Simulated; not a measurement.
# The cluster Li₃Cl₃+ (doublet): single points with varied inputs

Aim: run the cluster Li₃Cl₃+ (doublet) under a spread of inputs, and see what each costs and gives.

Computed with an electronic-structure code, Gaussian basis. Level: the settings change from run to run.

### 1 The geometry

The geometry comes from an earlier relaxation with PBE0-D4/def2-SVP; it is a stationary point.

6 atoms, charge 1, spin multiplicity 2.

Atoms are counted from 1 here; the program's logs count them from 0.

Bond lengths: Li1–Cl5 2.297 Å, Li1–Cl6 2.297 Å, Li2–Cl4 2.142 Å, Li2–Cl5 2.381 Å, Li3–Cl4 2.142 Å, Li3–Cl6 2.380 Å. Angles: Cl5–Li1–Cl6 70.9°, Cl4–Li2–Cl5 118.4°, Cl4–Li3–Cl6 118.7°, Li2–Cl4–Li3 105.1°, Li1–Cl5–Li2 153.6°, Li1–Cl6–Li3 153.2°.

As a file:

```csv
atom,x (Å),y (Å),z (Å)
Li1,1.3857,2.5851,-0.3325
Li2,-2.0764,-0.3723,-0.2555
Li3,0.8816,-1.8540,0.5322
Cl4,-1.2061,-2.2559,0.2741
Cl5,-0.6514,1.5284,-0.4192
Cl6,1.6667,0.3686,0.2008
```

### 2 r2SCAN50/STO-3G

Options: coordinates scaled by 1.05, D3(BJ) with three-body dispersion.

File in.yaml:

```yaml
crystal:
  periodic: [false, false, false]
  atoms:
    - {symbol: Li, position_ang: [1.454995, 2.714339, -0.349129]}
    - {symbol: Li, position_ang: [-2.180269, -0.390878, -0.268293]}
    - {symbol: Li, position_ang: [0.925640, -1.946686, 0.558861]}
    - {symbol: Cl, position_ang: [-1.266394, -2.368675, 0.287846]}
    - {symbol: Cl, position_ang: [-0.683999, 1.604832, -0.440141]}
    - {symbol: Cl, position_ang: [1.750038, 0.387068, 0.210845]}
basis:
  gaussian: {orbitals: STO-3G}
total_charge: 1
magnetization: {spin_polarized: true, initial_magnetization: 1}
hamiltonian: {xc: {name: r2SCAN50}, dispersion: d3bjatm}
output: {forces: true}
```

Started as:

```console
dft run in.yaml --threads 4 --pin off --events-out ev --progress --plain --max-ram 3916MiB
```

What it wrote, cut to the lines that bear on the results:

```text
Functional definition: r2SCAN50
  name "r2SCAN50"
  cite "Bursch, Neugebauer, Ehlert & Grimme, J. Chem. Phys. 156, 134105 (2022) doi:10.1063/5.0086040"
  cite "Furness, Kaplan, Ning, Perdew & Sun, J. Phys. Chem. Lett. 11, 8208 (2020) doi:10.1021/acs.jpclett.0c02405"
  cite "Furness, Kaplan, Ning, Perdew & Sun, J. Phys. Chem. Lett. 11, 9248 (2020) doi:10.1021/acs.jpclett.0c03077"
  parent r2scan
[...]
475 factors; integrals over basis functions are off by at most 8.9e-4 eV
[...]
mean field -37767.76945857 eV, -1387.9399276889 hartree, gradient 4.7e-6 eV, S^2 0.753429; 2 other end points of the search recorded, 0 dependent functions left out
[...]
reference -37767.76947950 eV, -1387.9399284582 hartree; 30, 29 occupied and 12, 13 virtual orbitals, 475 factors
Total energy: -37767.85723986 eV, -1387.9431535916 hartree
Atom 0 at     1.454995     2.714339    -0.349129 Å, force    -0.683989    -1.274019     0.173159 eV/Å
Atom 1 at    -2.180269    -0.390878    -0.268293 Å, force     0.963202    -0.441449     0.246159 eV/Å
Atom 2 at     0.925640    -1.946686     0.558861 Å, force    -0.924048     0.505484    -0.255677 eV/Å
Atom 3 at    -1.266394    -2.368675     0.287846 Å, force     0.755047     1.416795    -0.168550 eV/Å
Atom 4 at    -0.683999     1.604832    -0.440141 Å, force     0.737538    -0.498041     0.214742 eV/Å
Atom 5 at     1.750038     0.387068     0.210845 Å, force    -0.847750     0.291230    -0.209834 eV/Å
Dipole moment:     0.709762     1.329260    -0.177144 e Å
```

It took 3.6 s on 4 threads of Arm Neoverse V1, shared host.

Largest force 1.614 eV/Å, ⟨S²⟩ 0.753.

### 3 B97M-V/STO-3G

Options: density fitting with def2-universal-jkfit.

File in.yaml:

```yaml
crystal:
  periodic: [false, false, false]
  atoms:
    - {symbol: Li, position_ang: [1.385709, 2.585085, -0.332504]}
    - {symbol: Li, position_ang: [-2.076446, -0.372265, -0.255517]}
    - {symbol: Li, position_ang: [0.881562, -1.853986, 0.532248]}
    - {symbol: Cl, position_ang: [-1.206089, -2.255881, 0.274139]}
    - {symbol: Cl, position_ang: [-0.651428, 1.528411, -0.419182]}
    - {symbol: Cl, position_ang: [1.666702, 0.368636, 0.200805]}
basis:
  gaussian: {orbitals: STO-3G, fitting: {mean_field: def2-universal-jkfit}}
total_charge: 1
magnetization: {spin_polarized: true, initial_magnetization: 1}
hamiltonian: {xc: {name: B97M-V}}
output: {forces: true}
```

Same command.

What it wrote, cut to the lines that bear on the results:

```text
Functional definition: B97M-V
  name "B97M-V"
  cite "Mardirossian & Head-Gordon, J. Chem. Phys. 142, 074111 (2015) doi:10.1063/1.4907719"
  cite "Becke, J. Chem. Phys. 107, 8554 (1997) doi:10.1063/1.475007"
  cite "Vydrov & Van Voorhis, J. Chem. Phys. 133, 244103 (2010) doi:10.1063/1.3521275"
  # Of w^i u^j: cxij and so on, Table III.
[...]
  gx(w, u) = cx00 + cx01*u + cx02*u^2 + (cx10 + cx11*u)*w
  gss(w, u) = css00 + css02*u^2 + css10*w + (css32*w^3 + css42*w^4)*u^2
  gos(w, u) = cos00 + cos01*u + cos03*u^3 + cos10*w + cos32*w^3*u^2
[...]
      + integral(e_c_pw_mod_opposite_spin*gos(b97_w_opposite, b97_u_opposite)) + vv10(b, c)
537 factors; integrals over basis functions are off by at most 9.1e-3 eV
[...]
mean field -37766.09698213 eV, -1387.8784653134 hartree, gradient 4.0e-6 eV, S^2 0.750852; 7 other end points of the search recorded, 0 dependent functions left out
[...]
reference -37766.09707408 eV, -1387.8784686925 hartree; 30, 29 occupied and 12, 13 virtual orbitals, 537 factors
Total energy: -37766.09707408 eV, -1387.8784686925 hartree
Atom 0 at     1.385709     2.585085    -0.332504 Å, force    -0.421871    -0.786766     0.106646 eV/Å
Atom 1 at    -2.076446    -0.372265    -0.255517 Å, force     0.542200    -0.070434     0.101429 eV/Å
Atom 2 at     0.881562    -1.853986     0.532248 Å, force    -0.369398     0.386102    -0.140564 eV/Å
Atom 3 at    -1.206089    -2.255881     0.274139 Å, force     0.389404     0.730266    -0.086759 eV/Å
Atom 4 at    -0.651428     1.528411    -0.419182 Å, force    -0.203410    -0.061549    -0.025810 eV/Å
Atom 5 at     1.666702     0.368636     0.200805 Å, force     0.063074    -0.197619     0.045059 eV/Å
Dipole moment:     0.653975     1.225171    -0.162886 e Å
```

It took 7 s on 4 threads of Arm Neoverse V1, shared host.

Largest force 0.899 eV/Å, ⟨S²⟩ 0.751.

### 4 B3LYP/def2-SVP

Set apart from the defaults: coordinates scaled by 0.92, the search for lower states set to full.

File in.yaml:

```yaml
crystal:
  periodic: [false, false, false]
  atoms:
    - {symbol: Li, position_ang: [1.274852, 2.378278, -0.305903]}
    - {symbol: Li, position_ang: [-1.910331, -0.342484, -0.235075]}
    - {symbol: Li, position_ang: [0.811037, -1.705667, 0.489668]}
    - {symbol: Cl, position_ang: [-1.109602, -2.075410, 0.252208]}
    - {symbol: Cl, position_ang: [-0.599314, 1.406139, -0.385647]}
    - {symbol: Cl, position_ang: [1.533366, 0.339145, 0.184740]}
basis:
  gaussian: {orbitals: def2-SVP}
total_charge: 1
magnetization: {spin_polarized: true, initial_magnetization: 1}
hamiltonian: {xc: {name: B3LYP}}
scf: {lower_state_search: full}
output: {forces: true}
```

Same command.

What it wrote, cut to the lines that bear on the results:

```text
Functional definition: B3LYP
  name "B3LYP"
  cite "Stephens, Devlin, Chabalowski & Frisch, J. Phys. Chem. 98, 11623 (1994) doi:10.1021/j100096a001"
  cite "Becke, Phys. Rev. A 38, 3098 (1988) doi:10.1103/PhysRevA.38.3098"
  cite "Lee, Yang & Parr, Phys. Rev. B 37, 785 (1988) doi:10.1103/PhysRevB.37.785"
  cite "Vosko, Wilk & Nusair, Can. J. Phys. 58, 1200 (1980) doi:10.1139/p80-159"
[...]
864 factors; integrals over basis functions are off by at most 4.2e-4 eV
[...]
mean field -38171.81903524 eV, -1402.7884757567 hartree, gradient 7.9e-5 eV, S^2 0.752227; 4 other end points of the search recorded, 0 dependent functions left out
[...]
reference -38171.81942846 eV, -1402.7884902076 hartree; 30, 29 occupied and 51, 52 virtual orbitals, 864 factors
Total energy: -38171.81942846 eV, -1402.7884902076 hartree
Atom 0 at     1.274852     2.378278    -0.305903 Å, force     0.603630     1.122492    -0.153245 eV/Å
Atom 1 at    -1.910331    -0.342484    -0.235075 Å, force    -0.997790     0.763794    -0.318862 eV/Å
Atom 2 at     0.811037    -1.705667     0.489668 Å, force     1.216994    -0.350269     0.271473 eV/Å
Atom 3 at    -1.109602    -2.075410     0.252208 Å, force    -0.880398    -1.654114     0.196699 eV/Å
Atom 4 at    -0.599314     1.406139    -0.385647 Å, force    -1.604858     0.876104    -0.435175 eV/Å
Atom 5 at     1.533366     0.339145     0.184740 Å, force     1.662422    -0.758007     0.439110 eV/Å
Dipole moment:     0.638636     1.196507    -0.158646 e Å
```

Run time: 5.5 s. Hardware: 4 threads of Arm Neoverse V1, shared host.

Largest force 1.884 eV/Å, ⟨S²⟩ 0.752.

### 5 BCCD(T)/STO-3G

Options: charge 0, multiplicity 1, correlated electrons set to outside_noble_gas, 2 DIIS vectors.

File in.yaml:

```yaml
crystal:
  periodic: [false, false, false]
  atoms:
    - {symbol: Li, position_ang: [1.385709, 2.585085, -0.332504]}
    - {symbol: Li, position_ang: [-2.076446, -0.372265, -0.255517]}
    - {symbol: Li, position_ang: [0.881562, -1.853986, 0.532248]}
    - {symbol: Cl, position_ang: [-1.206089, -2.255881, 0.274139]}
    - {symbol: Cl, position_ang: [-0.651428, 1.528411, -0.419182]}
    - {symbol: Cl, position_ang: [1.666702, 0.368636, 0.200805]}
basis:
  gaussian: {orbitals: STO-3G}
hamiltonian: {xc: {name: HF}}
correlation: {method: bccd_t, electrons: outside_noble_gas, diis_vectors: 2}
scf: {omitted_lower_state_checks: [starts]}
```

Launched as before.

What it wrote, cut to the lines that bear on the results:

```text
Functional definition: HF
  name "HF"
  cite "Fock, Z. Phys. 61, 126 (1930) doi:10.1007/BF01340294"
  parent pbe
[...]
475 factors; integrals over basis functions are off by at most 9.6e-4 eV
[...]
mean field -37717.98146345 eV, -1386.1102526157 hartree, gradient 2.7e-6 eV, S^2 0.000000; 0 other end points of the search recorded, 0 dependent functions left out
18 core orbitals not correlated: weight in the atoms' cores, before any rotation towards them, 1.000 or more for the frozen orbitals, at most 0.000 for the correlated occupied ones
reference -37717.98146345 eV, -1386.1102526157 hartree; 12, 12 occupied and 12, 12 virtual orbitals, 475 factors
second order -0.96587211 eV of doubles, -0.00000000 eV of singles
cycle   1  -1.06403388 eV  change   -9.8e-2 eV  update   6.5e-2
[...]
cycle  10  -1.13780464 eV  change   -6.0e-7 eV  update   1.7e-5
perturbative correction -0.09806206 eV, -0.0036037143 hartree
Total energy: -37719.21733015 eV, -1386.1556698791 hartree
Checks for a lower state left out: starts
```

It took 0.25 s on 4 threads of Arm Neoverse V1, shared host.

### 6 All runs side by side

```csv
level,charge,multiplicity,geometry,functions,energy (eV),time
r2SCAN50/STO-3G,1,2,scaled,42,-37767.857,3.6 s
B97M-V/STO-3G,1,2,relaxed,42,-37766.097,7 s
B3LYP/def2-SVP,1,2,scaled,81,-38171.819,5.5 s
BCCD(T)/STO-3G,0,1,relaxed,42,-37719.217,0.25 s
```

### 7 What came out

| quantity | value |
| --- | --- |
| runs | 4 |
| quickest | BCCD(T)/STO-3G, 0.25 s |
| slowest | B97M-V/STO-3G, 7 s |

The runs differ in state or geometry as well as level, so their energies can't be set against each other. B97M-V/STO-3G took 28 times as long as BCCD(T)/STO-3G. The jobs differ in tasks and options as well as level. At the PBE0-D4/def2-SVP geometry and in the same state, the sound runs without point charges leave forces up to 0.90 eV/Å (B97M-V/STO-3G), against 1.9 eV/Å where the atoms were moved.
